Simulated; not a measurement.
# Cr2B3: what a guessed cell relaxes into, part 3 of 3

Aim: relax a trial structure of Cr2B3 and see where it ends.

DFT PBE, scalar-relativistic, plane waves, PAW.

### Step 5. Changing settings: scf.algorithm direct_min

Input file input.yaml:

```yaml
crystal:
  lattice:
    - [3.8041199331, 0.0, 0.0]
    - [0.0, 3.8041199331, 0.0]
    - [0.0, 0.0, 3.8041199331]
  atoms:
    - { symbol: Cr, position: [0.5, 0.5, 0.5], spin: 3.57 }
    - { symbol: Cr, position: [0.0, 0.0, 0.0] }
    - { symbol: B, position: [0.5, 0.0, 0.0] }
    - { symbol: B, position: [0.0, 0.5, 0.0] }
    - { symbol: B, position: [0.0, 0.0, 0.5] }
basis:
  ecutwfc: 420
kpoints:
  mp_grid: { grid: [10, 10, 10] }
hamiltonian:
  xc: pbe
scf:
  occupations: { method: gaussian, width: 0.1 }
  algorithm: direct_min
output:
  forces: true
  eigenvalues: true
  stress: true
magnetization:
  spin_polarized: true
relax:
  adjacent_minimum: "off"
  f_tol: 0.01
  max_steps: 80
  cell: { stress_tol: 0.05 }
```

Run with:

```bash
dft run input.yaml --threads 1 --pin off --max-ram 2560MiB --backend cpu --events-out ev --progress --plain --runs-dir out
```

The log of the run:

```text
Warning: RAYON_NUM_THREADS=1 ignored (pool sized by the plan → 1); use --threads N
Engine: dft, x86_64-unknown-linux-gnu
Pseudopotentials: kind: paw
Pseudopotential: Cr, paw, valence charge 14, recommended cutoff 420 eV (normal), Cr.paw
Pseudopotential: B, paw, valence charge 3, recommended cutoff 420 eV (normal), B.paw
Functional definition: PBE
  parameter kappa = 0.804
  parameter beta = 0.06672455060314922
  exchange = pbe_x(kappa = kappa, mu = beta*pi^2/3)
  correlation = pbe_c(beta = beta)
Crystal: 5 atoms, lattice volume = 55.051 Å³
Basis set: ecut = 420 eV, 1045 PW (Γ), exchange–correlation on 54×54×54 points (8 copies of the dense FFT grid, shifted against one another)
Bands: 26, of which v1, the nominal top of the filled ones, is band 19 counted from 1 (18 counted from 0)
Symmetry: 48 space group operations
Space group: Pm-3m (ITA 221), of the structure as read, at distance tolerance 3.8e-5 Å
Magnetic group: BNS 221.92 (UNI 1594), of the structure as read, at distance tolerance 3.8e-5 Å
k-points: 56 of 1000
Non-local potential: Cr, projectors of the file, l = 0: 3, l = 1: 2, l = 2: 3, l = 3: 1
Non-local potential: B, projectors of the file, l = 0: 2, l = 1: 2, l = 2: 1
PAW form: soft (Blöchl's): semilocal exchange-correlation on the pseudo side does not see the compensation charge
PAW one-centre angular grid: Cr, 590 points (default); XC on 64 Gauss nodes
PAW one-centre angular grid: B, 110 points (default); XC on 64 Gauss nodes
Initial density: superposition of atomic densities (chi_scale 0.1, normalization cell)
Starting moments: Σ|m| = 3.57 μB on 1 of 5 sites
Initial wavefunctions: pseudopotential atomic-orbital guess
Functional: x = pbe(κ = 0.804, μ = 0.2195149727645171), c = pbe(β = 0.06672455060314922)
iter 1 solved again at ethr=7.55e-2 eV; its pass at ethr=1.00e-1 eV (dr2=2.79e1 eV) is discarded
SCF iter   1: F=—  HF=-7222.538294 eV  |F-HF|=—  |Δ(HF+E_count)|=         —  Δρ=1.19e-1 (↑1.19e-1 ↓8.89e-2)  dr2=2.78e1  dr2_m=2.97e-1  M=2.765 μB ∫|m|=3.128 μB  β_m=0.30  ethr=7.55e-2  ⟨swp⟩=2.0  Hψ=14219  notcnv=0
Mixer restart at iter 1: flushing history
preconditioner: auto → Kerker (q_TF=auto, 2.553 Å⁻¹)  [metal: Δε(μ)=0.009 eV  Ē_g=6.897 eV  σ=0.100 eV  W_gap=0.05  n_scr=18 (ndim 8)  ℏωp=22.9 eV  f_vac=0.000  D(μ)=3.88/eV (n_scr^D=32)]
spin=Collinear: Kerker preconditioning applied to the charge; magnetization (m = ρ↑ − ρ↓) channel mixes plain (no charge-response kernel on spin).
SCF iter   2: F=—  HF=-7218.646758 eV  |F-HF|=—  |Δ(HF+E_count)|=    3.89e0  Δρ=4.67e-2 (↑4.67e-2 ↓4.67e-2)  dr2=7.12e0  dr2_m=3.40e-2  M=2.858 μB ∫|m|=3.367 μB  β_m=0.40  ethr=7.50e-2  ⟨swp⟩=3.9  Hψ=6355  notcnv=0
SCF iter   3: F=—  HF=-7217.557121 eV  |F-HF|=—  |Δ(HF+E_count)|=    1.09e0  Δρ=2.58e-2 (↑2.58e-2 ↓2.22e-2)  dr2=1.27e0  dr2_m=8.19e-2  M=2.874 μB ∫|m|=3.587 μB  β_m=0.67  ethr=1.93e-2  ⟨swp⟩=4.6  Hψ=7994  notcnv=0  defer=6
SCF iter   4: F=—  HF=-7218.035651 eV  |F-HF|=—  |Δ(HF+E_count)|=   4.79e-1  Δρ=1.31e-2 (↑1.31e-2 ↓7.91e-3)  dr2=1.47e-1  dr2_m=2.52e-2  M=2.963 μB ∫|m|=3.667 μB  β_m=0.71  ethr=3.43e-3  ⟨swp⟩=4.7  Hψ=7872  notcnv=1  defer=4
SCF iter   5: F=—  HF=-7218.087342 eV  |F-HF|=—  |Δ(HF+E_count)|=         —  Δρ=1.35e-2 (↑1.35e-2 ↓6.77e-3)  dr2=4.02e-2  dr2_m=4.77e-2  M=3.273 μB ∫|m|=3.768 μB  β_m=0.71  ethr=3.98e-4  ⟨swp⟩=3.7  Hψ=7663  notcnv=0  defer=5
Mixer restart at iter 5: flushing history
SCF iter   6: F=—  HF=-7218.099962 eV  |F-HF|=—  |Δ(HF+E_count)|=   1.26e-2  Δρ=6.34e-3 (↑3.32e-3 ↓6.34e-3)  dr2=2.03e-2  dr2_m=7.42e-3  M=3.325 μB ∫|m|=3.778 μB  ethr=1.09e-4  ⟨swp⟩=4.2  Hψ=8352  notcnv=0  defer=2
Mixer restart at iter 6: flushing history
SCF iter   7: F=—  HF=-7218.103458 eV  |F-HF|=—  |Δ(HF+E_count)|=   3.50e-3  Δρ=4.11e-3 (↑4.11e-3 ↓1.29e-3)  dr2=1.10e-2  dr2_m=1.53e-3  M=3.391 μB ∫|m|=3.819 μB  ethr=5.49e-5  ⟨swp⟩=4.5  Hψ=8338  notcnv=0
SCF iter   8: F=—  HF=-7218.102476 eV  |F-HF|=—  |Δ(HF+E_count)|=   9.82e-4  Δρ=2.11e-3 (↑2.11e-3 ↓6.51e-4)  dr2=3.14e-3  dr2_m=7.92e-4  M=3.407 μB ∫|m|=3.822 μB  ethr=2.97e-5  ⟨swp⟩=2.1  Hψ=5296  notcnv=0
SCF iter   9: F=—  HF=-7218.112009 eV  |F-HF|=—  |Δ(HF+E_count)|=   9.53e-3  Δρ=5.82e-4 (↑5.82e-4 ↓3.60e-4)  dr2=3.95e-4  dr2_m=4.67e-5  M=3.915 μB ∫|m|=4.267 μB  ethr=8.49e-6  ⟨swp⟩=4.1  Hψ=7300  notcnv=0  defer=4
iter 10 solved again at ethr=3.16e-8 eV; its pass at ethr=1.07e-6 eV (dr2=1.17e-5 eV) is discarded
SCF iter  10: F=—  HF=-7218.112054 eV  |F-HF|=—  |Δ(HF+E_count)|=   4.50e-5  Δρ=1.16e-4 (↑9.25e-5 ↓1.16e-4)  dr2=1.03e-5  dr2_m=4.55e-6  M=3.930 μB ∫|m|=4.286 μB  ethr=3.16e-8  ⟨swp⟩=3.6  Hψ=11086  notcnv=0  defer=1
eigensolver tolerance schedule: the retry pair's looser diagonalisation over-reported the residual by 0.13 of it (diagonalisation noise at 0.14 of the residual, at the tolerance the schedule requests for it); recorded, not acted on — ethr = c·dr2/N_el stays at c = 1.0e-1
SCF iter  11: F=—  HF=-7218.112059 eV  |F-HF|=—  |Δ(HF+E_count)|=   4.56e-6  Δρ=2.32e-5 (↑1.44e-5 ↓2.32e-5)  dr2=7.82e-8  dr2_m=1.71e-7  M=3.934 μB ∫|m|=4.291 μB  ethr=2.79e-8  ⟨swp⟩=3.6  Hψ=5824  notcnv=0  defer=1
Mixer restart at iter 11: flushing history
SCF iter  12: F=—  HF=-7218.112059 eV  |F-HF|=—  |Δ(HF+E_count)|=   2.62e-7  Δρ=8.43e-6 (↑8.43e-6 ↓4.37e-6)  dr2=1.13e-8  dr2_m=1.93e-8  M=3.935 μB ∫|m|=4.293 μB  β_m=0.71  ethr=2.11e-10  ⟨swp⟩=4.9  Hψ=7947  notcnv=0  defer=1
SCF iter  13: F=—  HF=-7218.112059 eV  |F-HF|=—  |Δ(HF+E_count)|=   2.57e-9  Δρ=6.85e-6 (↑5.25e-6 ↓6.85e-6)  dr2=3.34e-8  dr2_m=1.24e-8  M=3.935 μB ∫|m|=4.293 μB  ethr=3.05e-11  ⟨swp⟩=4.9  Hψ=7959  notcnv=0  defer=1
Mixer restart at iter 13: flushing history
SCF iter  14: F=-7218.112059 eV  HF=-7218.112059 eV  |F-HF|=3.05e-8  |Δ(HF+E_count)|=   5.93e-9  Δρ=5.81e-6 (↑5.81e-6 ↓1.91e-6)  dr2=3.01e-8  dr2_m=2.11e-9  M=3.935 μB ∫|m|=4.293 μB  ethr=3.05e-11  ⟨swp⟩=5.0  Hψ=7887  notcnv=0
SCF iter  15: F=-7218.112059 eV  HF=-7218.112059 eV  |F-HF|=3.05e-8  |Δ(HF+E_count)|=    0.00e0  Δρ=5.81e-6 (↑5.81e-6 ↓1.91e-6)  dr2=3.01e-8  dr2_m=2.11e-9  M=3.935 μB ∫|m|=4.293 μB  ethr=3.05e-11  ⟨swp⟩=5.0  Hψ=7889  notcnv=0
the search or the solves at the SCF's close seem to have found levels that the self-consistency loop had missed (the run counts 5). By its estimate they hold under 1e-12 electrons; where the run keeps them, the occupations were computed again with them
SCF 1 converged in 15 iterations: F = -7218.112059 eV  dr2 = 3.01e-8
  Residual-converged pass: ⟨swp⟩=2.0  Hψ=3461  notcnv=0  max |occ|·‖R‖ = 6.7e-6 eV (tolerance 6.7e-6 eV)  dr2=3.02e-8  dr2_m=2.10e-9  dr2_onsite=7.47e-9  max |Δocc| = 1.7e-10
relax step   1: F+E_penalty+E_count = -7218.11205923 eV  Δ(F+E_penalty+E_count) = +0.000e0 eV  max|allowed force component| = 1.993e-29 eV/Å  Δτ_max = 0.0000 Å  P = +0.074 GPa  Ω = 55.051 Å³  (15 SCF iters, dr2 threshold 1.00e-7 eV, accepted)
Crystal: 5 atoms, lattice volume = 55.067 Å³
Initial density: handed on by an earlier stage of this run
Starting moments: Σ|m| = 3.57 μB on 1 of 5 sites; this step starts from the density that it was given
Initial wavefunctions: those handed on with the density
iter 1 solved again at ethr=4.42e-8 eV; its pass at ethr=1.00e-1 eV (dr2=1.63e-5 eV) is discarded
SCF iter   1: F=—  HF=-7218.112050 eV  |F-HF|=—  |Δ(HF+E_count)|=         —  Δρ=8.38e-5 (↑8.38e-5 ↓2.95e-5)  dr2=3.78e-6  dr2_m=1.27e-6  M=3.936 μB ∫|m|=4.295 μB  β_m=0.65  ethr=4.42e-8  ⟨swp⟩=4.4  Hψ=13143  notcnv=0
preconditioner: auto → none  [metal: Δε(μ)=0.003 eV  Ē_g=6.254 eV  σ=0.100 eV  W_gap=0.02  n_scr=6 (ndim 8)  ℏωp=22.9 eV  f_vac=0.000  D(μ)=5.18/eV (n_scr^D=80)]
SCF iter   2: F=—  HF=-7218.112047 eV  |F-HF|=—  |Δ(HF+E_count)|=   3.29e-6  Δρ=6.14e-5 (↑6.14e-5 ↓4.88e-5)  dr2=5.63e-6  dr2_m=3.93e-8  M=3.936 μB ∫|m|=4.294 μB  β_m=0.33  ethr=1.02e-8  ⟨swp⟩=4.9  Hψ=8185  notcnv=0
iter 3 solved again at ethr=1.39e-10 eV; its pass at ethr=1.02e-8 eV (dr2=5.14e-8 eV) is discarded
SCF iter   3: F=—  HF=-7218.112049 eV  |F-HF|=—  |Δ(HF+E_count)|=   1.53e-6  Δρ=1.92e-5 (↑1.71e-5 ↓1.92e-5)  dr2=5.21e-8  dr2_m=1.46e-7  M=3.936 μB ∫|m|=4.294 μB  ethr=1.39e-10  ⟨swp⟩=4.0  Hψ=12742  notcnv=0
Mixer restart at iter 3: flushing history
SCF iter   4: F=—  HF=-7218.112050 eV  |F-HF|=—  |Δ(HF+E_count)|=   1.78e-6  Δρ=3.99e-5 (↑3.99e-5 ↓2.64e-5)  dr2=2.34e-6  dr2_m=2.45e-8  M=3.936 μB ∫|m|=4.295 μB  ethr=1.39e-10  ⟨swp⟩=5.7  Hψ=9511  notcnv=0
SCF iter   5: F=—  HF=-7218.112050 eV  |F-HF|=—  |Δ(HF+E_count)|=   2.97e-7  Δρ=2.95e-6 (↑2.31e-6 ↓2.95e-6)  dr2=5.56e-9  dr2_m=2.13e-9  M=3.936 μB ∫|m|=4.295 μB  ethr=1.39e-10  ⟨swp⟩=3.3  Hψ=6761  notcnv=0
SCF iter   6: F=-7218.112050 eV  HF=-7218.112050 eV  |F-HF|=3.64e-12  |Δ(HF+E_count)|=  6.66e-10  Δρ=1.21e-7 (↑1.21e-7 ↓1.13e-7)  dr2=8.24e-12  dr2_m=4.70e-12  M=3.936 μB ∫|m|=4.295 μB  ethr=1.50e-11  ⟨swp⟩=2.7  Hψ=5260  notcnv=0
SCF iter   7: F=-7218.112050 eV  HF=-7218.112050 eV  |F-HF|=3.64e-12  |Δ(HF+E_count)|=  1.55e-11  Δρ=1.26e-7 (↑1.26e-7 ↓1.20e-7)  dr2=7.42e-12  dr2_m=5.60e-12  M=3.936 μB ∫|m|=4.295 μB  ethr=1.02e-12 (applied; sched 1.00e-12)  ⟨swp⟩=4.1  Hψ=7516  notcnv=0
SCF 2 converged in 7 iterations: F = -7218.112050 eV  dr2 = 7.42e-12
  Residual-converged pass: ⟨swp⟩=1.9  Hψ=3333  notcnv=0  max |occ|·‖R‖ = 2.5e-6 eV (tolerance 2.5e-6 eV)  dr2=7.28e-12  dr2_m=5.61e-12  dr2_onsite=2.78e-12  max |Δocc| = 2.4e-12
relax step   2: F+E_penalty+E_count = -7218.11204999 eV  Δ(F+E_penalty+E_count) = +9.244e-6 eV  max|allowed force component| = 1.161e-29 eV/Å  Δτ_max = 0.0000 Å  P = +0.039 GPa  Ω = 55.067 Å³  energy of the carried Pulay correction = -1.494e-5 eV  (7 SCF iters, dr2 threshold 1.38e-8 eV, accepted)
Initial wavefunctions: pseudopotential atomic-orbital guess (no wavefunctions were taken with the density)
iter 1 solved again at ethr=7.55e-7 eV; its pass at ethr=1.00e-1 eV (dr2=2.79e-4 eV) is discarded
SCF iter   1: F=—  HF=-7218.112082 eV  |F-HF|=—  |Δ(HF+E_count)|=         —  Δρ=8.52e-7 (↑8.51e-7 ↓8.52e-7)  dr2=5.35e-10  dr2_m=3.13e-11  M=3.936 μB ∫|m|=4.295 μB  β_m=0.65  ethr=7.55e-7  ⟨swp⟩=12.0  Hψ=24780  notcnv=0
eigensolver tolerance schedule: the retry pair's looser diagonalisation over-reported the residual by 521619.25 of it (diagonalisation noise at an unbounded share of the residual, at the tolerance the schedule requests for it); recorded, not acted on — ethr = c·dr2/N_el stays at c = 1.0e-1
preconditioner: auto → none  [metal: Δε(μ)=0.003 eV  Ē_g=6.254 eV  σ=0.100 eV  W_gap=0.02  n_scr=6 (ndim 8)  ℏωp=22.9 eV  f_vac=0.000  D(μ)=5.19/eV (n_scr^D=80)]
SCF iter   2: F=—  HF=-7218.112082 eV  |F-HF|=—  |Δ(HF+E_count)|=   8.51e-8  Δρ=6.74e-7 (↑6.74e-7 ↓3.93e-7)  dr2=6.08e-10  dr2_m=1.91e-11  M=3.936 μB ∫|m|=4.295 μB  β_m=0.35  ethr=1.45e-12  ⟨swp⟩=6.5  Hψ=11802  notcnv=0
iter 3 solved again at ethr=1.00e-12 eV; its pass at ethr=1.45e-12 eV (dr2=3.40e-11 eV) is discarded
SCF iter   3: F=—  HF=-7218.112082 eV  |F-HF|=—  |Δ(HF+E_count)|=  1.73e-10  Δρ=2.92e-7 (↑2.92e-7 ↓2.84e-7)  dr2=3.67e-11  dr2_m=5.57e-12  M=3.936 μB ∫|m|=4.295 μB  ethr=1.00e-12  ⟨swp⟩=2.0  Hψ=11411  notcnv=0
Mixer restart at iter 3: flushing history
SCF iter   4: F=—  HF=-7218.112082 eV  |F-HF|=—  |Δ(HF+E_count)|=  3.35e-10  Δρ=4.48e-7 (↑4.48e-7 ↓2.85e-7)  dr2=2.89e-10  dr2_m=3.73e-12  M=3.936 μB ∫|m|=4.295 μB  ethr=1.00e-12  ⟨swp⟩=4.3  Hψ=6793  notcnv=0
SCF iter   5: F=-7218.112082 eV  HF=-7218.112082 eV  |F-HF|=1.82e-12  |Δ(HF+E_count)|=  3.46e-11  Δρ=4.36e-8 (↑2.75e-8 ↓4.36e-8)  dr2=4.04e-13  dr2_m=5.09e-13  M=3.936 μB ∫|m|=4.295 μB  ethr=1.00e-12  ⟨swp⟩=2.0  Hψ=5048  notcnv=0
SCF iter   6: F=-7218.112082 eV  HF=-7218.112082 eV  |F-HF|=1.82e-12  |Δ(HF+E_count)|=  3.64e-12  Δρ=4.12e-8 (↑3.01e-8 ↓4.12e-8)  dr2=4.87e-13  dr2_m=5.16e-13  M=3.936 μB ∫|m|=4.295 μB  ethr=1.00e-12  ⟨swp⟩=2.0  Hψ=5048  notcnv=0
the search or the solves at the SCF's close seem to have found levels that the self-consistency loop had missed (the run counts 1). By its estimate they hold under 1e-12 electrons; where the run keeps them, the occupations were computed again with them
SCF 3 converged in 6 iterations: F = -7218.112082 eV  dr2 = 4.87e-13
  Residual-converged pass: ⟨swp⟩=2.9  Hψ=5187  notcnv=0  max |occ|·‖R‖ = 1.5e-7 eV (tolerance 1.5e-7 eV)  dr2=8.21e-13  dr2_m=6.57e-13  dr2_onsite=6.02e-13  max |Δocc| = 1.2e-12
relax step   3: F+E_penalty+E_count = -7218.11208169 eV  Δ(F+E_penalty+E_count) = -3.170e-5 eV  max|allowed force component| = 1.679e-29 eV/Å  Δτ_max = 0.0000 Å  P = +0.039 GPa  Ω = 55.067 Å³  stress off target by 3.85e-2 GPa  SCF on the basis re-selected at this cell (its energy is not comparable with the rows above)  (6 SCF iters)
basis re-selected at this cell: Δ(F+E_penalty+E_count) = -3.170e-5 eV, ΔP = -0.000 GPa vs the last step (what re-selecting the basis moved, of the pressure what is left beyond the Pulay correction that the steps carried, after the strain that the cell walked since its last selection, with what the two solves' SCF thresholds leave and, on support functions, any second-order correction that the steps lacked; it is no measure of the basis error at this ecutwfc). This SCF's stress stands 3.85e-2 GPa from its target on what of the cell is left free (relax.cell.stress_tol is 5.00e-2 GPa) and its largest allowed force component is 1.68e-29 eV/Å (relax.f_tol is 1.00e-2 eV/Å): within both
an SCF from ferrimagnetic starting moments (-3.57, 2.00, 0.00, 0.00, 0.00 Bohr magnetons, atom by atom) was not made, so that it is not known whether that order lies lower: the deck asks for what bars it, or types moments that do (magnetization.spin_polarized, in the input reference, names some of the keys), or the run goes by scf.lower_state_search: light, the default, which as a rule tries one only behind a close that has lost an order of both signs, or on which an open d or half-filled 4f shell of a PAW file has lost a moment that was set nearer to Hund's than to what is left; or, under a Hubbard U, one that names an f shell that the input leaves bare beside given moments, or a larger moment for a shell of low spin that is given one. standard, with a start from the atoms, tries one behind each close (in a relaxation, ahead of its steps or at their end). To set out from that order, type those moments (crystal.atoms[].spin; where shells were raised to Hund's moment, beside crystal.symmetry.detect: false) under scf.lower_state_search: light. The bands of the close that named these starting moments, or of the one ahead of a search that led to it (under cold or Methfessel-Paxton smearing those of the Gaussian ahead of it) read a cost of +48.30 meV for the turn to them, carried on from a small turn (+48.30 by the pairs of d shells alone)
SCF converged after 6 iterations
Magnetization: 3.9364 μB (20.4682 up, 16.5318 down)
Absolute magnetization: 4.2948 μB (∫|ρ↑−ρ↓|, with the PAW one-centre terms)
Spin contamination: 0.1539 ħ² per cell (⟨S²⟩ above its minimum at these occupations)
Per-site moments (μB) at R_I (Å): [(3.2790478085460366, 1.1096990228164347), (0.4656995981931675, 0.7846757041095863), (-0.03968731448963341, 0.7846757041095863), (-0.03968731448963307, 0.7846757041095863), (-0.039687314489633495, 0.7846757041095863)]
Free energy (F): -7218.112082 eV
Harris-Foulkes:  -7218.112082 eV  (|F-HF|=1.82e-12)
Internal energy: -7218.086155 eV  (E = F + TS)
E sigma→0 (E₀):  -7218.099118 eV
Entropy (-TS):   -0.025926 eV (-5.185 meV/atom)
Fermi energy:    11.539846 eV
--- Per-component energies (eV) ---
  E_band       = -445.294557
  E_kinetic    = 818.755946
  E_local      = -3514.969322  (includes V_loc(G=0)·N_el)
  E_nonlocal   = 205.534352
  E_hartree    = 1503.433258
  E_xc         = -370.050973
  E_vxc        = -463.221481  (∫ρ·V_xc dr)
  E_paw        = -2632.994271  (= ΣΔE_a)
  E_vpaw       = -498.261388  (= ΣTr[D̂ρ^β])
  E_aug_tail   = 0.000802  (compensation charges beyond the density's cutoff)
  E_ewald      = -3227.795947
  E_smearing   = -0.025926  (= −TS)
  E_closure    = 0.000000  (closes the sum)
  Σ components = -7218.112082   (vs F -7218.112082, Δ=0.00e0)
--- Forces (eV/Å), atoms counted from 1 ---
  atom   1  Cr     0.00000000    -0.00000000     0.00000000
  atom   2  Cr    -0.00000000    -0.00000000     0.00000000
  atom   3  B      0.00000000     0.00000000    -0.00000000
  atom   4  B      0.00000000    -0.00000000     0.00000000
  atom   5  B      0.00000000    -0.00000000     0.00000000
  max |Σ_I F_I| component: 3.18e-29 eV/Å
--- Stress (GPa, compression-positive) ---
        0.038547       0.000000      -0.000000
        0.000000       0.038547       0.000000
       -0.000000       0.000000       0.038547
  P = ⅓ Tr σ = 0.0385 GPa (0.385 kbar)
--- Band table (eV; the first three rows and the last of 112) ---
  k-point 0 ↑: bands = ["-61.3802", "-59.6406", "-32.7397", "-32.7397", "-32.7397", "-31.1302", "-31.1302", "-31.1302", "0.5313", "5.7135", "5.7135", "8.9524", "8.9524", "8.9524", "9.9712", "9.9712", "9.9712", "10.1912", "10.1912", "11.5409", "11.5409", "11.5409", "14.4094", "14.4094", "14.4094", "16.0285"]
  k-point 1 ↑: bands = ["-61.3802", "-59.6406", "-32.7402", "-32.7396", "-32.7396", "-31.1301", "-31.1301", "-31.1298", "0.6266", "5.6079", "5.7633", "8.7801", "8.8968", "8.8968", "9.8957", "9.8957", "9.9993", "10.0578", "10.2174", "11.5111", "11.6138", "11.6138", "14.4344", "14.5831", "14.5831", "15.6796"]
  k-point 2 ↑: bands = ["-61.3801", "-59.6407", "-32.7415", "-32.7394", "-32.7394", "-31.1299", "-31.1299", "-31.1290", "0.9082", "5.2457", "5.9050", "8.4816", "8.7800", "8.7800", "9.6738", "9.6738", "9.7102", "10.0791", "10.2722", "11.4269", "11.8468", "11.8468", "14.4927", "14.9204", "14.9937", "14.9937"]
  k-point 55 ↓: bands = ["-59.0474", "-57.9071", "-30.5447", "-30.5447", "-30.5447", "-29.3218", "-29.3218", "-29.3218", "5.8987", "5.8987", "5.8987", "6.6054", "6.6054", "6.6054", "7.2113", "8.7089", "8.7089", "13.9344", "13.9344", "14.3646", "14.3738", "14.3738", "14.3738", "14.7492", "14.7492", "14.7492"]
--- Relaxed structure (2 steps of the walk, 2 accepted, 1 SCFs on fresh bases) ---
  F+E_penalty+E_count = -7218.11208169 eV   max|allowed force component| = 1.679e-29 eV/Å   (the final SCF, on the basis selected at the relaxed cell)
  cell:  # Å, volume = 55.0667 Å³
    - [3.8044882623495093, 1.974830509381443e-36, 4.012354050806741e-36]
    - [-6.049877592232039e-36, 3.8044882623495093, 1.0030885127016853e-36]
    - [4.012354050806741e-36, 0.0, 3.8044882623495093]
  atoms:
    - { symbol: Cr, position: [0.5, 0.5, 0.5] }
    - { symbol: Cr, position: [-9.818186930595453e-91, 3.605065297827678e-39, 1.854033581739948e-39] }
    - { symbol: B, position: [0.5, 8.755158580438678e-39, -1.2360223878265682e-39] }
    - { symbol: B, position: [-1.6480298504355356e-38, 0.5, -2.0600373130444195e-40] }
    - { symbol: B, position: [-1.6480298504355105e-38, 4.120074626088774e-39, 0.5] }
```

Wall time 4.7 min (1 thread of Intel Xeon at 2.50GHz (Skylake/Cascade Lake), shared host); peak memory 0.68 GiB.

| run | ending | energy change | pressure (GPa) | gap (eV) | abs. moment (μB) | force (eV/Å) | cycles | time |
| --- | --- | --- | --- | --- | --- | --- | --- | --- |
| step 4 | converged | 0 | 0.0 | 0.00 | 4.29 | 0.00 | - | 92 s |
| variant | converged | 0.0 meV/atom | 0.0 | 0.00 | 4.29 | 0.00 | - | 4.7 min |

Same state: the changed solver leaves the energy within 0.5 meV/atom. Cost: 4.7 min against 92 s.

### Step 6. What came out

This closing draws on all 3 parts. Changes of volume or cell count from the first structure of part 1.

| quantity | value |
| --- | --- |
| symmetry at the end (tolerance 0.05 Å) | space group Pm-3m (No. 221) |
| conventional cell | a = 3.804 Å, b = 3.804 Å, c = 3.804 Å, α = 90.00°, β = 90.00°, γ = 90.00° |
| volume | 11.01 Å³/atom |
| energy over the elements | +1.03 eV/atom |
| gap on the mesh | none (metal) |
| total moment | 3.94 μB/cell |

**Reading.** The space group Pm-3m (No. 221) is kept, and the volume per atom grows by 18.0 % from the first guess. With a positive formation energy it can't be a ground state. No finished test with a distortion of lower symmetry is shown, so the end may be a saddle point. Other magnetic orders were not searched.
